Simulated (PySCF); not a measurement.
# Ways to converge the SCF of FrN (triplet), part 2 of 2

PySCF 2.14.0; each run moves one setting of the base script, with the edits that it forces.

## Step 7: Point-group symmetry on

Run 5 changes point-group symmetry: off → on.

Input file input.py:

```python
from pyscf import gto, scf, mp

mol = gto.M(
    atom='Fr 0 0 0; N 0 0 3.003',
    basis='crenbl',
    ecp={'Fr': 'crenbl', 'N': 'crenbl'},
    charge=0,
    spin=2,
    symmetry=True,
    verbose=4,
)
mf = scf.UHF(mol)
mf = mf.newton()
mf.kernel()
mp.MP2(mf).kernel()
mf.dip_moment()
print('orbital energies (hartree):', [e[max(0, n-3):n+3].round(4) for e, n in zip(mf.mo_energy, mol.nelec)])
```

Command:

```bash
$ python input.py
```

Output:

```text
[lines on the frontier levels of each cycle are left out]
PySCF version 2.14.0

[INPUT] verbose = 4
[INPUT] num. atoms = 2
[INPUT] num. electrons = 14
[INPUT] charge = 0
[INPUT] spin (= nelec alpha-beta = 2S) = 2
[INPUT] symmetry True subgroup None
[INPUT] Mole.unit = angstrom
[INPUT] Symbol           X                Y                Z      unit          X                Y                Z       unit  Magmom
[INPUT]  1 Fr     0.000000000000   0.000000000000   0.000000000000 AA    0.000000000000   0.000000000000   0.000000000000 Bohr   0.0
[INPUT]  2 N      0.000000000000   0.000000000000   3.003000000000 AA    0.000000000000   0.000000000000   5.674847552069 Bohr   0.0

nuclear repulsion = 7.92972843536464
point group symmetry = Coov
symmetry origin: [0.         0.         0.42259503]
symmetry axis x: [1. 0. 0.]
symmetry axis y: [0. 1. 0.]
symmetry axis z: [0. 0. 1.]
num. orbitals of irrep A1 = 22
num. orbitals of irrep E1x = 13
num. orbitals of irrep E1y = 13
num. orbitals of irrep E2x = 4
num. orbitals of irrep E2y = 4
number of shells = 22
number of NR pGTOs = 56
number of NR cGTOs = 56
basis = crenbl
ecp = {'Fr': 'crenbl', 'N': 'crenbl'}
Freeze 0 electrons in irreps []
    14 free electrons in irreps A1 E1x E1y E2x E2y

******** <class 'pyscf.soscf.newton_ah.SecondOrderSymAdaptedUHF'> ********
method = SecondOrderSymAdaptedUHF
initial guess = minao
damping factor = 0
level_shift factor = 0
DIIS = <class 'pyscf.scf.diis.CDIIS'>
diis_start_cycle = 1
diis_space = 8
diis_damp = 0
SCF conv_tol = 1e-09
SCF conv_tol_grad = None
SCF max_cycles = 50
direct_scf = True
direct_scf_tol = 1e-13
number electrons alpha = 8  beta = 6
******** <class 'pyscf.scf.uhf_symm.SymAdaptedUHF'> Newton solver flags ********
SCF tol = 1e-09
conv_tol_grad = None
max. SCF cycles = 50
direct_scf = True
direct_scf_tol = 1e-13
max_cycle_inner = 12
max_stepsize = 0.05
ah_start_tol = 1e+09
ah_level_shift = 0
ah_conv_tol = 1e-12
ah_lindep = 1e-14
ah_start_cycle = 1
ah_max_cycle = 40
ah_grad_trust_region = 2.5
kf_interval = 4
kf_trust_region = 5
canonicalization = True
Set conv_tol_grad to 3.16228e-05

Initial guess E= -28.4949568671319  |g|= 0.414174
macro= 0  E= -28.5308719569704  delta_E= -0.0359151  |g|= 0.0437939  3 KF 10 JK
macro= 1  E= -28.5488556480017  delta_E= -0.0179837  |g|= 0.0445349  3 KF 21 JK
macro= 2  E= -28.5562413296763  delta_E= -0.00738568  |g|= 0.00588591  3 KF 11 JK
macro= 3  E= -28.5562713035335  delta_E= -2.99739e-05  |g|= 1.56649e-05  3 KF 11 JK
macro= 4  E= -28.5562713035335  delta_E= -5.68434e-14  |g|= 3.97218e-06  1 KF 2 JK
Canonicalize SCF orbitals
macro X = 5  E=-28.5562713035335  |g|= 3.97218e-06  total 14 KF 61 JK
converged SCF energy = -28.5562713035335  <S^2> = 2.9787344  2S+1 = 3.5937359

******** <class 'pyscf.mp.ump2.UMP2'> ********
nocc = (np.int64(8), np.int64(6)), nmo = (56, 56)
E(UMP2) = -28.7128807107498  E_corr = -0.156609407216253
E(SCS-UMP2) = -28.7021024052201  E_corr = -0.145831101686603
E_corr(same-spin) = -0.0485771388148861
E_corr(oppo-spin) = -0.108032268401367
Dipole moment(X, Y, Z, Debye):  0.00000,  0.00000,  2.45806
orbital energies (hartree): [array([-0.6038, -0.6038, -0.5749,  0.0264,  0.0487,  0.0487]), array([-0.6208, -0.6152, -0.127 ,  0.0204,  0.0204,  0.0367])]
```

Run time: 2 s. Hardware: 1 thread, shared host.

Result: E(SCF) = -28.556271 Eh (no change), 5 macro-iterations, E(MP2) − E(SCF) = -0.15661 Eh, ⟨S²⟩ = 2.979, μ = 2.46 D (of the SCF density).

## Step 8: Initial guess sap

Run 6 changes initial guess: minao → sap.

Input file input.py:

```python
from pyscf import gto, scf, mp

mol = gto.M(
    atom='Fr 0 0 0; N 0 0 3.003',
    basis='crenbl',
    ecp={'Fr': 'crenbl', 'N': 'crenbl'},
    charge=0,
    spin=2,
    verbose=4,
)
mf = scf.UHF(mol)
mf.init_guess = 'sap'
mf = mf.newton()
mf.kernel()
mp.MP2(mf).kernel()
mf.dip_moment()
print('orbital energies (hartree):', [e[max(0, n-3):n+3].round(4) for e, n in zip(mf.mo_energy, mol.nelec)])
```

Command:

```bash
$ python input.py
```

Output:

```text
PySCF version 2.14.0

[INPUT] verbose = 4
[INPUT] num. atoms = 2
[INPUT] num. electrons = 14
[INPUT] charge = 0
[INPUT] spin (= nelec alpha-beta = 2S) = 2
[INPUT] symmetry False subgroup None
[INPUT] Mole.unit = angstrom
[INPUT] Symbol           X                Y                Z      unit          X                Y                Z       unit  Magmom
[INPUT]  1 Fr     0.000000000000   0.000000000000   0.000000000000 AA    0.000000000000   0.000000000000   0.000000000000 Bohr   0.0
[INPUT]  2 N      0.000000000000   0.000000000000   3.003000000000 AA    0.000000000000   0.000000000000   5.674847552069 Bohr   0.0

nuclear repulsion = 7.92972843536464
number of shells = 22
number of NR pGTOs = 56
number of NR cGTOs = 56
basis = crenbl
ecp = {'Fr': 'crenbl', 'N': 'crenbl'}

******** <class 'pyscf.soscf.newton_ah.SecondOrderUHF'> ********
method = SecondOrderUHF
initial guess = sap
damping factor = 0
level_shift factor = 0
DIIS = <class 'pyscf.scf.diis.CDIIS'>
diis_start_cycle = 1
diis_space = 8
diis_damp = 0
SCF conv_tol = 1e-09
SCF conv_tol_grad = None
SCF max_cycles = 50
direct_scf = True
direct_scf_tol = 1e-13
number electrons alpha = 8  beta = 6
******** <class 'pyscf.scf.uhf.UHF'> Newton solver flags ********
SCF tol = 1e-09
conv_tol_grad = None
max. SCF cycles = 50
direct_scf = True
direct_scf_tol = 1e-13
max_cycle_inner = 12
max_stepsize = 0.05
ah_start_tol = 1e+09
ah_level_shift = 0
ah_conv_tol = 1e-12
ah_lindep = 1e-14
ah_start_cycle = 1
ah_max_cycle = 40
ah_grad_trust_region = 2.5
kf_interval = 4
kf_trust_region = 5
canonicalization = True
Set conv_tol_grad to 3.16228e-05
Initial guess from superposition of atomic potentials (doi:10.1021/acs.jctc.8b01089)
This is the Gaussian fit version as described in doi:10.1063/5.0004046.
Found SAP basis sapgrasplarge

WARN: SAP basis coefficients must be equal or closeto total electronic charge: -94.0 !≃ 14
Check fails with value 80.0

[... the frontier-level lines of each cycle are left out ...]

Initial guess E= -20.5638070416389  |g|= 3.7848
macro= 0  E= -25.9218220496087  delta_E= -5.35802  |g|= 2.14302  3 KF 15 JK
macro= 1  E= -27.9765623498532  delta_E= -2.05474  |g|= 1.01199  3 KF 15 JK
macro= 2  E= -28.5130161948319  delta_E= -0.536454  |g|= 0.307226  3 KF 17 JK
macro= 3  E= -28.533436034815  delta_E= -0.0204198  |g|= 0.0326705  4 KF 21 JK
macro= 4  E= -28.5424052014243  delta_E= -0.00896917  |g|= 0.049813  3 KF 14 JK
macro= 5  E= -28.556271303406  delta_E= -0.0138661  |g|= 2.63255e-05  6 KF 29 JK
macro= 6  E= -28.5562713034135  delta_E= -7.42517e-12  |g|= 1.10296e-05  1 KF 2 JK
Canonicalize SCF orbitals
macro X = 7  E=-28.5562713034135  |g|= 1.10296e-05  total 24 KF 121 JK
converged SCF energy = -28.5562713034135  <S^2> = 2.9787402  2S+1 = 3.5937391

******** <class 'pyscf.mp.ump2.UMP2'> ********
nocc = (np.int64(8), np.int64(6)), nmo = (56, 56)
E(UMP2) = -28.7128803354394  E_corr = -0.156609032025965
E(SCS-UMP2) = -28.7021019938032  E_corr = -0.145830690389714
E_corr(same-spin) = -0.0485770938939738
E_corr(oppo-spin) = -0.108031938131991
Dipole moment(X, Y, Z, Debye):  0.00000,  0.00000,  2.45780
orbital energies (hartree): [array([-0.6038, -0.6038, -0.5749,  0.0264,  0.0487,  0.0487]), array([-0.6208, -0.6152, -0.127 ,  0.0204,  0.0204,  0.0367])]
```

Wall time 3.4 s (1 thread, shared host).

This run: E(SCF) = -28.556271 Eh (no change), 7 macro-iterations, E(MP2) − E(SCF) = -0.15661 Eh, ⟨S²⟩ = 2.979, μ = 2.46 D (of the SCF density).

## Step 9: All runs together

This closing draws on all 2 parts.

```
                                run  E(SCF) (hartree)  from base (eV)   cycles  gap, α spin (eV)  SCF dipole (D)              after the SCF
                               base        -28.556271               0  5 macro             16.36            2.46  MP2 correlation -4.262 eV
               initial guess random        -28.556271          0.0000  5 macro             16.36            2.46  MP2 correlation -4.262 eV
                  initial guess chk        -28.556271          0.0000  5 macro             16.36            2.46  MP2 correlation -4.262 eV
convergence threshold 1e-13 hartree        -28.556271          0.0000  5 macro             16.36            2.46  MP2 correlation -4.262 eV
convergence threshold 1e-05 hartree        -28.556270          0.0000  5 macro             16.36            2.48  MP2 correlation -4.262 eV
            point-group symmetry on        -28.556271          0.0000  5 macro             16.36            2.46  MP2 correlation -4.262 eV
                  initial guess sap        -28.556271          0.0000  7 macro             16.36            2.46  MP2 correlation -4.262 eV
```

Wall time on 1 thread, shared host, start-up included: base 2.2 s; initial guess random 2.2 s; initial guess chk 2.2 s; convergence threshold 1e-13 hartree 2.2 s; convergence threshold 1e-05 hartree 2.1 s; point-group symmetry on 2 s; initial guess sap 3.4 s.

Distance from each run's final energy (log10 hartree) by cycle:

```
                                run  cycle 1  cycle 2  cycle 3  cycle 5  cycle 8  cycle 12
                               base     -1.6     -2.1     -4.5    < -11     done      done
               initial guess random     -1.6     -2.1     -4.5    < -11     done      done
                  initial guess chk     -1.6     -2.1     -4.5    < -11     done      done
convergence threshold 1e-13 hartree     -1.6     -2.1     -4.5    < -11     done      done
convergence threshold 1e-05 hartree     -1.6     -2.1     -4.5    < -11     done      done
            point-group symmetry on     -1.6     -2.1     -4.5    < -11     done      done
                  initial guess sap      0.4     -0.2     -1.4     -1.9     done      done
```

What this shows: The SCF energy stays the same, to the digits that matter, with initial guess random or initial guess chk or convergence threshold 1e-13 hartree or convergence threshold 1e-05 hartree or point-group symmetry on or initial guess sap. PySCF falls back to minao for a guess that it doesn't know or can't read, so that run repeats the base.
